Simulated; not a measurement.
**C₅H₃NO: single points with varied inputs**

How do the results and run time of C₅H₃NO respond when the settings are drawn wide?

Program: an electronic-structure code, Gaussian basis. Level of theory: the settings change from run to run. These are calculated values, not measurements.

**1. The relaxed structure**

The geometry comes from an earlier relaxation with PBE0-D4 in a triple-zeta def2 set; it is a stationary point, not always the lowest conformer.

SMILES `N#Cc1ccco1`, 10 atoms, charge 0, spin multiplicity 1.

Atoms are counted from 1 here; the program's logs count them from 0.

Bond lengths: N1–C2 1.152 Å, C2–C3 1.409 Å, C3–C4 1.361 Å, C3–O7 1.357 Å, C4–C5 1.418 Å, C4–H8 1.078 Å, C5–C6 1.357 Å, C5–H9 1.078 Å, C6–O7 1.344 Å, C6–H10 1.078 Å. Angles: N1–C2–C3 178.7°, C2–C3–C4 131.7°, C2–C3–O7 117.9°, C4–C3–O7 110.4°, C3–C4–C5 105.9°, C3–C4–H8 125.9°, C5–C4–H8 128.2°, C4–C5–C6 106.0°, C4–C5–H9 127.4°, C6–C5–H9 126.6°, C5–C6–O7 111.0°, C5–C6–H10 133.1°, O7–C6–H10 115.8°, C3–O7–C6 106.6°.

**2. r2SCAN50/6-31G**

in.yaml

```yaml
crystal:
  periodic: [false, false, false]
  atoms:
    - {symbol: N, position_ang: [1.134802, -3.119073, 0.645241]}
    - {symbol: C, position_ang: [0.782152, -2.045001, 0.421845]}
    - {symbol: C, position_ang: [0.319564, -0.741589, 0.151657]}
    - {symbol: C, position_ang: [-0.937912, -0.225743, 0.073717]}
    - {symbol: C, position_ang: [-0.775502, 1.150137, -0.229270]}
    - {symbol: C, position_ang: [0.562562, 1.359871, -0.310537]}
    - {symbol: O, position_ang: [1.243261, 0.223938, -0.082685]}
    - {symbol: H, position_ang: [-1.855732, -0.772420, 0.217017]}
    - {symbol: H, position_ang: [-1.550426, 1.886168, -0.368137]}
    - {symbol: H, position_ang: [1.160532, 2.232412, -0.515846]}
basis:
  gaussian: {orbitals: 6-31G}
hamiltonian: {xc: {name: r2SCAN50}}
```

On the command line:

```console
$ dft run in.yaml --threads 4 --pin off --events-out ev --progress --plain --max-ram 10444MiB
```

Output:

```text
Functional definition: r2SCAN50
  name "r2SCAN50"
  cite "Bursch, Neugebauer, Ehlert & Grimme, J. Chem. Phys. 156, 134105 (2022) doi:10.1063/5.0086040"
  cite "Furness, Kaplan, Ning, Perdew & Sun, J. Phys. Chem. Lett. 11, 8208 (2020) doi:10.1021/acs.jpclett.0c02405"
  cite "Furness, Kaplan, Ning, Perdew & Sun, J. Phys. Chem. Lett. 11, 9248 (2020) doi:10.1021/acs.jpclett.0c03077"
  parent r2scan
  parameter a = 0.5
  parameter k0 = 0.174
  parameter k1 = 0.065
  parameter a1 = 4.9479
  exchange = (1 - a)*r2scan_x(k0 = k0, k1 = k1, a1 = a1) + a*exact_x
  correlation = r2scan_c
938 factors; integrals over basis functions are off by at most 2.3e-4 eV
mean field evaluation 1: about -8754.5678 eV, gradient 3.9e1 eV
mean field evaluation 2: about -8752.1949 eV, gradient 5.3e1 eV
mean field evaluation 4: about -8758.1222 eV, gradient 2.4e0 eV
mean field evaluation 8: about -8758.7229 eV, gradient 4.0e-1 eV
mean field evaluation 16: about -8758.7234 eV, gradient 2.9e-4 eV
mean field -8758.72343711 eV, -321.8771494377 hartree, gradient 6.6e-5 eV, S^2 0.000000; 0 other end points of the search recorded, 0 dependent functions left out
reference -8758.72344056 eV, -321.8771495646 hartree; 24, 24 occupied and 45, 45 virtual orbitals, 938 factors
Total energy: -8758.72344056 eV, -321.8771495646 hartree
```

It took 1.8 s on 4 threads of Arm Neoverse V1, shared host.

**3. PBE-QIDH/ANO-RCC-VTZP**

Options: multiplicity 3.

Changes to in.yaml since step 2:

```diff
@@ -14,3 +14,5 @@
 basis:
-  gaussian: {orbitals: 6-31G}
-hamiltonian: {xc: {name: r2SCAN50}}
+  gaussian: {orbitals: ANO-RCC-VTZP}
+magnetization: {spin_polarized: true, initial_magnetization: 2}
+hamiltonian: {xc: {name: PBE-QIDH}}
+output: {forces: true}
```

Same command.

Output, cut to the lines that bear on the results:

```text
Functional definition: PBE-QIDH
  name "PBE-QIDH"
  cite "Brémond, Sancho-García, Pérez-Jiménez & Adamo, J. Chem. Phys. 141, 031101 (2014) doi:10.1063/1.4890314"
  cite "Perdew, Burke & Ernzerhof, Phys. Rev. Lett. 77, 3865 (1996) doi:10.1103/PhysRevLett.77.3865"
[...]
1495 factors; integrals over basis functions are off by at most 8.8e-4 eV
[...]
mean field -8750.12859257 eV, -321.5612947267 hartree, gradient 8.2e-6 eV, S^2 2.140470; 0 other end points of the search recorded, 0 dependent functions left out
7 core orbitals not correlated: weight in the atoms' cores, before any rotation towards them, 1.000 or more for the frozen orbitals, at most 0.000 for the correlated occupied ones
reference -8750.12860990 eV, -321.5612953635 hartree; 18, 16 occupied and 227, 229 virtual orbitals, 1495 factors
second order -34.92706556 eV of doubles, -0.00000000 eV of singles
[...]
Relativity: scalar
Atom 0 at     1.134802    -3.119073     0.645241 Å, force     0.467798    -1.475512     0.307369 eV/Å
Atom 1 at     0.782152    -2.045001     0.421845 Å, force    -1.104551     3.086033    -0.639501 eV/Å
Atom 2 at     0.319564    -0.741589     0.151657 Å, force     4.681124    -4.143049     0.772771 eV/Å
Atom 3 at    -0.937912    -0.225743     0.073717 Å, force    -4.968172     4.401665    -0.822038 eV/Å
Atom 4 at    -0.775502     1.150137    -0.229270 Å, force    -2.465532    -2.741038     0.662265 eV/Å
Atom 5 at     0.562562     1.359871    -0.310537 Å, force     1.114434     1.548402    -0.366863 eV/Å
Atom 6 at     1.243261     0.223938    -0.082685 Å, force     2.215179    -0.572538     0.064874 eV/Å
Atom 7 at    -1.855732    -0.772420     0.217017 Å, force     0.156636     0.217475    -0.051475 eV/Å
Atom 8 at    -1.550426     1.886168    -0.368137 Å, force     0.097113    -0.169438     0.034334 eV/Å
Atom 9 at     1.160532     2.232412    -0.515846 Å, force    -0.194029    -0.151999     0.038265 eV/Å
Dipole moment:    -0.494426     1.007255    -0.205114 e Å
```

Run time: 58 s. Hardware: 4 threads of Arm Neoverse V1, shared host; peak memory 1.5 GiB.

Largest force 6.688 eV/Å, dipole 5.48 D, ⟨S²⟩ 2.140. The spin excess of 0.14 shows a contaminated determinant.

**4. CAM-B3LYP/cc-pVDZ**

Options: atoms shaken by 0.15 Å, a point charge of 0.50 e beside it.

in.yaml

```yaml
crystal:
  periodic: [false, false, false]
  atoms:
    - {symbol: N, position_ang: [1.140442, -2.977910, 0.935930]}
    - {symbol: C, position_ang: [0.584273, -1.958186, 0.434218]}
    - {symbol: C, position_ang: [0.379407, -0.575652, 0.224740]}
    - {symbol: C, position_ang: [-0.997360, -0.273869, 0.062191]}
    - {symbol: C, position_ang: [-0.670430, 1.116330, -0.097662]}
    - {symbol: C, position_ang: [0.532265, 1.315548, -0.315381]}
    - {symbol: O, position_ang: [1.348667, 0.315571, -0.000612]}
    - {symbol: H, position_ang: [-1.851698, -0.798104, 0.469214]}
    - {symbol: H, position_ang: [-1.682720, 1.781543, -0.398216]}
    - {symbol: H, position_ang: [1.022331, 2.403352, -0.489927]}
basis:
  gaussian: {orbitals: cc-pVDZ, point_charges: [{charge: 0.50, position_ang: [6.125, -0.079, 0.073]}]}
hamiltonian: {xc: {name: CAM-B3LYP}}
```

Launched as before.

Output, cut to the lines that bear on the results:

```text
Functional definition: CAM-B3LYP
  name "CAM-B3LYP"
  cite "Yanai, Tew & Handy, Chem. Phys. Lett. 393, 51 (2004) doi:10.1016/j.cplett.2004.06.011"
  cite "Iikura, Tsuneda, Yanai & Hirao, J. Chem. Phys. 115, 3540 (2001) doi:10.1063/1.1383587"
  cite "Becke, Phys. Rev. A 38, 3098 (1988) doi:10.1103/PhysRevA.38.3098"
  cite "Lee, Yang & Parr, Phys. Rev. B 37, 785 (1988) doi:10.1103/PhysRevB.37.785"
  cite "Vosko, Wilk & Nusair, Can. J. Phys. 58, 1200 (1980) doi:10.1139/p80-159"
[...]
  # Exact exchange under (alpha + beta erf(omega r))/r, Becke's under what is left of 1/r.
[...]
1407 factors; their error is unknown
353 factors; integrals over basis functions are off by at most 6.9e-6 eV
[...]
mean field -8761.97548779 eV, -321.9966600961 hartree, gradient 4.1e-5 eV, S^2 0.000000; 0 other end points of the search recorded, 0 dependent functions left out
reference -8761.97559353 eV, -321.9966639818 hartree; 24, 24 occupied and 89, 89 virtual orbitals, 1407 factors
Total energy: -8761.97559353 eV, -321.9966639818 hartree
```

Wall time 1.2 s (4 threads of Arm Neoverse V1, shared host); peak memory 0.25 GiB.

**5. B3LYP/pcseg-2**

in.yaml

```yaml
crystal:
  periodic: [false, false, false]
  atoms:
    - {symbol: N, position_ang: [1.134802, -3.119073, 0.645241]}
    - {symbol: C, position_ang: [0.782152, -2.045001, 0.421845]}
    - {symbol: C, position_ang: [0.319564, -0.741589, 0.151657]}
    - {symbol: C, position_ang: [-0.937912, -0.225743, 0.073717]}
    - {symbol: C, position_ang: [-0.775502, 1.150137, -0.229270]}
    - {symbol: C, position_ang: [0.562562, 1.359871, -0.310537]}
    - {symbol: O, position_ang: [1.243261, 0.223938, -0.082685]}
    - {symbol: H, position_ang: [-1.855732, -0.772420, 0.217017]}
    - {symbol: H, position_ang: [-1.550426, 1.886168, -0.368137]}
    - {symbol: H, position_ang: [1.160532, 2.232412, -0.515846]}
basis:
  gaussian: {orbitals: pcseg-2}
hamiltonian: {xc: {name: B3LYP}}
```

Same command.

Output, cut to the lines that bear on the results:

```text
Functional definition: B3LYP
  name "B3LYP"
  cite "Stephens, Devlin, Chabalowski & Frisch, J. Phys. Chem. 98, 11623 (1994) doi:10.1021/j100096a001"
  cite "Becke, Phys. Rev. A 38, 3098 (1988) doi:10.1103/PhysRevA.38.3098"
  cite "Lee, Yang & Parr, Phys. Rev. B 37, 785 (1988) doi:10.1103/PhysRevB.37.785"
  cite "Vosko, Wilk & Nusair, Can. J. Phys. 58, 1200 (1980) doi:10.1139/p80-159"
[...]
1262 factors; their error is unknown
[...]
mean field -8772.67416248 eV, -322.3898291389 hartree, gradient 1.5e-5 eV, S^2 0.000000; 0 other end points of the search recorded, 0 dependent functions left out
reference -8772.67444541 eV, -322.3898395366 hartree; 24, 24 occupied and 228, 228 virtual orbitals, 1262 factors
Total energy: -8772.67444541 eV, -322.3898395366 hartree
```

Wall time 2.8 s (4 threads of Arm Neoverse V1, shared host); peak memory 0.47 GiB.

**6. PBEsol/cc-pVTZ**

This run has charge +1, multiplicity 2, atoms shaken by 0.03 Å.

in.yaml

```yaml
crystal:
  periodic: [false, false, false]
  atoms:
    - {symbol: N, position_ang: [1.130406, -3.135865, 0.685339]}
    - {symbol: C, position_ang: [0.818183, -2.035121, 0.411931]}
    - {symbol: C, position_ang: [0.243745, -0.743831, 0.159506]}
    - {symbol: C, position_ang: [-0.979899, -0.186242, 0.098935]}
    - {symbol: C, position_ang: [-0.755715, 1.114999, -0.224992]}
    - {symbol: C, position_ang: [0.596820, 1.330704, -0.319091]}
    - {symbol: O, position_ang: [1.198874, 0.244626, -0.094994]}
    - {symbol: H, position_ang: [-1.833063, -0.781385, 0.227923]}
    - {symbol: H, position_ang: [-1.551233, 1.913181, -0.355136]}
    - {symbol: H, position_ang: [1.155387, 2.195412, -0.515989]}
basis:
  gaussian: {orbitals: cc-pVTZ}
total_charge: 1
magnetization: {spin_polarized: true, initial_magnetization: 1}
hamiltonian: {xc: {name: PBEsol}}
output: {forces: true}
```

The command is unchanged.

Output, cut to the lines that bear on the results:

```text
Functional definition: PBEsol
  name "PBEsol"
  cite "Perdew et al., Phys. Rev. Lett. 100, 136406 (2008) doi:10.1103/PhysRevLett.100.136406"
  cite "Perdew, Burke & Ernzerhof, Phys. Rev. Lett. 77, 3865 (1996) doi:10.1103/PhysRevLett.77.3865"
  parent pbesol
[...]
1342 factors; their error is unknown
[...]
mean field -8718.13995933 eV, -320.3857341377 hartree, gradient 8.4e-5 eV, S^2 0.756299; 2 other end points of the search recorded, 0 dependent functions left out
[...]
reference -8718.13999253 eV, -320.3857353580 hartree; 24, 23 occupied and 228, 229 virtual orbitals, 1342 factors
Total energy: -8718.13999253 eV, -320.3857353580 hartree
Atom 0 at     1.130406    -3.135865     0.685339 Å, force     0.090897     0.309923    -0.137854 eV/Å
Atom 1 at     0.818183    -2.035121     0.411931 Å, force    -1.240006     1.036022    -0.050566 eV/Å
Atom 2 at     0.243745    -0.743831     0.159506 Å, force     3.723827    -2.010115     0.306564 eV/Å
Atom 3 at    -0.979899    -0.186242     0.098935 Å, force    -0.708293    -0.174408    -0.155170 eV/Å
Atom 4 at    -0.755715     1.114999    -0.224992 Å, force    -4.006535     2.729905    -0.268290 eV/Å
Atom 5 at     0.596820     1.330704    -0.319091 Å, force    -0.849412     0.587465    -0.073650 eV/Å
Atom 6 at     1.198874     0.244626    -0.094994 Å, force     2.835136    -2.572411     0.438725 eV/Å
Atom 7 at    -1.833063    -0.781385     0.227923 Å, force    -1.706509    -0.413284     0.217889 eV/Å
Atom 8 at    -1.551233     1.913181    -0.355136 Å, force     0.881423    -0.901799     0.082380 eV/Å
Atom 9 at     1.155387     2.195412    -0.515989 Å, force     0.979472     1.408701    -0.360027 eV/Å
Dipole moment:    -0.475039     0.944523    -0.204080 e Å
```

It took 5.5 s on 4 threads of Arm Neoverse V1, shared host; peak memory 0.43 GiB.

Largest force 4.856 eV/Å, ⟨S²⟩ 0.756.

**7. revPBE/6-31G**

Options: the search for lower states set to off.

in.yaml

```yaml
crystal:
  periodic: [false, false, false]
  atoms:
    - {symbol: N, position_ang: [1.134802, -3.119073, 0.645241]}
    - {symbol: C, position_ang: [0.782152, -2.045001, 0.421845]}
    - {symbol: C, position_ang: [0.319564, -0.741589, 0.151657]}
    - {symbol: C, position_ang: [-0.937912, -0.225743, 0.073717]}
    - {symbol: C, position_ang: [-0.775502, 1.150137, -0.229270]}
    - {symbol: C, position_ang: [0.562562, 1.359871, -0.310537]}
    - {symbol: O, position_ang: [1.243261, 0.223938, -0.082685]}
    - {symbol: H, position_ang: [-1.855732, -0.772420, 0.217017]}
    - {symbol: H, position_ang: [-1.550426, 1.886168, -0.368137]}
    - {symbol: H, position_ang: [1.160532, 2.232412, -0.515846]}
basis:
  gaussian: {orbitals: 6-31G}
hamiltonian: {xc: {name: revPBE}}
scf: {lower_state_search: off}
```

Same command.

Output, cut to the lines that bear on the results:

```text
Functional definition: revPBE
  name "revPBE"
  cite "Zhang & Yang, Phys. Rev. Lett. 80, 890 (1998) doi:10.1103/PhysRevLett.80.890"
  cite "Perdew, Burke & Ernzerhof, Phys. Rev. Lett. 77, 3865 (1996) doi:10.1103/PhysRevLett.77.3865"
[...]
938 factors; integrals over basis functions are off by at most 2.3e-4 eV
[...]
mean field -8764.39463849 eV, -322.0855622444 hartree, gradient 9.2e-6 eV, S^2 0.000000; 0 other end points of the search recorded, 0 dependent functions left out
reference -8764.39466609 eV, -322.0855632588 hartree; 24, 24 occupied and 45, 45 virtual orbitals, 938 factors
Total energy: -8764.39466609 eV, -322.0855632588 hartree
Checks for a lower state left out: stability, starts, cluster_reference, orbital_swaps, neighbouring_geometries, increment
```

Wall time 0.5 s (4 threads of Arm Neoverse V1, shared host).

**8. PBE0/cc-pVTZ-DK**

This run has unrestricted orbitals.

Changes to in.yaml since step 7:

```diff
@@ -14,4 +14,4 @@
 basis:
-  gaussian: {orbitals: 6-31G}
-hamiltonian: {xc: {name: revPBE}}
-scf: {lower_state_search: off}
+  gaussian: {orbitals: cc-pVTZ-DK}
+magnetization: {spin_polarized: true, initial_magnetization: 0}
+hamiltonian: {xc: {name: PBE0}}
```

Same command.

Output:

```text
Functional definition: PBE0
  name "PBE0"
  cite "Adamo & Barone, J. Chem. Phys. 110, 6158 (1999) doi:10.1063/1.478522"
  cite "Perdew, Burke & Ernzerhof, Phys. Rev. Lett. 77, 3865 (1996) doi:10.1103/PhysRevLett.77.3865"
  parent pbe
  parameter a = 0.25
  parameter kappa = 0.804
  parameter beta = 0.06672455060314922
  exchange = (1 - a)*pbe_x(kappa = kappa, mu = beta*pi^2/3) + a*exact_x
  correlation = pbe_c(beta = beta)
1395 factors; their error is unknown
mean field evaluation 1: about -8759.7053 eV, gradient 4.0e1 eV
mean field evaluation 2: about -8755.2117 eV, gradient 5.1e1 eV
mean field evaluation 4: about -8766.4208 eV, gradient 3.7e0 eV
mean field evaluation 8: about -8766.4738 eV, gradient 1.7e-1 eV
mean field evaluation 16: about -8766.4688 eV, gradient 5.1e-4 eV
mean field -8766.46883201 eV, -322.1617874504 hartree, gradient 2.9e-5 eV, S^2 0.000000; 0 other end points of the search recorded, 0 dependent functions left out
reference -8766.46885681 eV, -322.1617883618 hartree; 24, 24 occupied and 228, 228 virtual orbitals, 1395 factors
Total energy: -8766.46885681 eV, -322.1617883618 hartree
Relativity: scalar
```

It took 6.5 s on 4 threads of Arm Neoverse V1, shared host; peak memory 0.85 GiB.

⟨S²⟩ 0.000.

**9. RPA/def2-SVPD**

This run has high accuracy, the search for lower states set to full.

Changes to in.yaml since step 8:

```diff
@@ -14,4 +14,6 @@
 basis:
-  gaussian: {orbitals: cc-pVTZ-DK}
-magnetization: {spin_polarized: true, initial_magnetization: 0}
-hamiltonian: {xc: {name: PBE0}}
+  gaussian: {orbitals: def2-SVPD}
+hamiltonian: {xc: {name: PBE}}
+correlation: {method: rpa}
+accuracy: high
+scf: {lower_state_search: full}
```

Same command.

Output, cut to the lines that bear on the results:

```text
Functional definition: PBE
  name "PBE"
  cite "Perdew, Burke & Ernzerhof, Phys. Rev. Lett. 77, 3865 (1996) doi:10.1103/PhysRevLett.77.3865"
  parent pbe
[...]
3347 factors; integrals over basis functions are off by at most 3.3e-9 eV
[...]
mean field -8753.05639382 eV, -321.6688894383 hartree, gradient 3.6e-8 eV, S^2 0.000000; 0 other end points of the search recorded, 0 dependent functions left out
7 core orbitals not correlated: weight in the atoms' cores, before any rotation towards them, 1.000 or more for the frozen orbitals, at most 0.000 for the correlated occupied ones
reference -8709.35293805 eV, -320.0628170620 hartree; 17, 17 occupied and 143, 143 virtual orbitals, 3347 factors
Total energy: -8750.86027418 eV, -321.5881835298 hartree
```

Run time: 13 s. Hardware: 4 threads of Arm Neoverse V1, shared host; peak memory 1 GiB.

**10. B2PLYP/aug-cc-pVTZ**

Changes to in.yaml since step 9:

```diff
@@ -14,6 +14,4 @@
 basis:
-  gaussian: {orbitals: def2-SVPD}
-hamiltonian: {xc: {name: PBE}}
-correlation: {method: rpa}
-accuracy: high
-scf: {lower_state_search: full}
+  gaussian: {orbitals: aug-cc-pVTZ}
+hamiltonian: {xc: {name: B2PLYP}}
+output: {forces: true}
```

The command is unchanged.

Output, cut to the lines that bear on the results:

```text
Functional definition: B2PLYP
  name "B2PLYP"
  cite "Grimme, J. Chem. Phys. 124, 034108 (2006) doi:10.1063/1.2148954"
  cite "Becke, Phys. Rev. A 38, 3098 (1988) doi:10.1103/PhysRevA.38.3098"
  cite "Lee, Yang & Parr, Phys. Rev. B 37, 785 (1988) doi:10.1103/PhysRevB.37.785"
[...]
2315 factors; integrals over basis functions are off by at most 7.7e-4 eV
[...]
mean field -8754.96560961 eV, -321.7390518245 hartree, gradient 5.0e-6 eV, S^2 0.000000; 0 other end points of the search recorded, 0 dependent functions left out
7 core orbitals not correlated: weight in the atoms' cores, before any rotation towards them, 1.000 or more for the frozen orbitals, at most 0.000 for the correlated occupied ones
reference -8754.96580888 eV, -321.7390591475 hartree; 17, 17 occupied and 367, 367 virtual orbitals, 2315 factors
second order -40.34028795 eV of doubles, -0.00000000 eV of singles
[...]
Atom 0 at     1.134802    -3.119073     0.645241 Å, force     0.293869    -0.902658     0.187841 eV/Å
Atom 1 at     0.782152    -2.045001     0.421845 Å, force    -0.223668     0.753415    -0.157342 eV/Å
Atom 2 at     0.319564    -0.741589     0.151657 Å, force    -0.129349    -0.312938     0.071431 eV/Å
Atom 3 at    -0.937912    -0.225743     0.073717 Å, force    -0.331243    -0.124016     0.034342 eV/Å
Atom 4 at    -0.775502     1.150137    -0.229270 Å, force    -0.296065     0.201146    -0.033609 eV/Å
Atom 5 at     0.562562     1.359871    -0.310537 Å, force     0.066138     0.637000    -0.142322 eV/Å
Atom 6 at     1.243261     0.223938    -0.082685 Å, force     0.507761    -0.131045     0.016291 eV/Å
Atom 7 at    -1.855732    -0.772420     0.217017 Å, force     0.094524     0.053232    -0.014129 eV/Å
Atom 8 at    -1.550426     1.886168    -0.368137 Å, force     0.086339    -0.070883     0.013336 eV/Å
Atom 9 at     1.160532     2.232412    -0.515846 Å, force    -0.068306    -0.103253     0.024161 eV/Å
Dipole moment:    -0.434497     0.867290    -0.176361 e Å
```

Run time: 54 s. Hardware: 4 threads of Arm Neoverse V1, shared host; peak memory 2.1 GiB.

Largest force 0.968 eV/Å, dipole 4.74 D.

**11. All runs side by side**

| level | charge | multiplicity | geometry | functions | energy (eV) | time |
| --- | --- | --- | --- | --- | --- | --- |
| r2SCAN50/6-31G | 0 | 1 | relaxed | 69 | -8758.723 | 1.8 s |
| PBE-QIDH/ANO-RCC-VTZP | 0 | 3 | relaxed | 252 | -8761.771 | 58 s |
| CAM-B3LYP/cc-pVDZ | 0 | 1 | shaken, point charge | 113 | -8761.976 | 1.2 s |
| B3LYP/pcseg-2 | 0 | 1 | relaxed | 252 | -8772.674 | 2.8 s |
| PBEsol/cc-pVTZ | 1 | 2 | shaken | 252 | -8718.140 | 5.5 s |
| revPBE/6-31G | 0 | 1 | relaxed | 69 | -8764.395 | 0.5 s |
| PBE0/cc-pVTZ-DK | 0 | 1 | relaxed | 252 | -8766.469 | 6.5 s |
| RPA/def2-SVPD | 0 | 1 | relaxed | 167 | -8750.860 | 13 s |
| B2PLYP/aug-cc-pVTZ | 0 | 1 | relaxed | 391 | -8765.858 | 54 s |

**12. Outcome**

| quantity | value |
| --- | --- |
| runs | 9 |
| quickest | revPBE/6-31G, 0.5 s |
| slowest | PBE-QIDH/ANO-RCC-VTZP, 58 s |
| spread of total energies, same state and geometry | 21.8 eV |

In words: PBE-QIDH/ANO-RCC-VTZP took 116 times as long as revPBE/6-31G. The jobs differ in tasks and options as well as level. The totals spread over 22 eV; they can't be compared across methods or bases. At the PBE0-D4/def2-TZVP geometry and in the same state, the sound runs without point charges leave forces up to 0.97 eV/Å (B2PLYP/aug-cc-pVTZ).
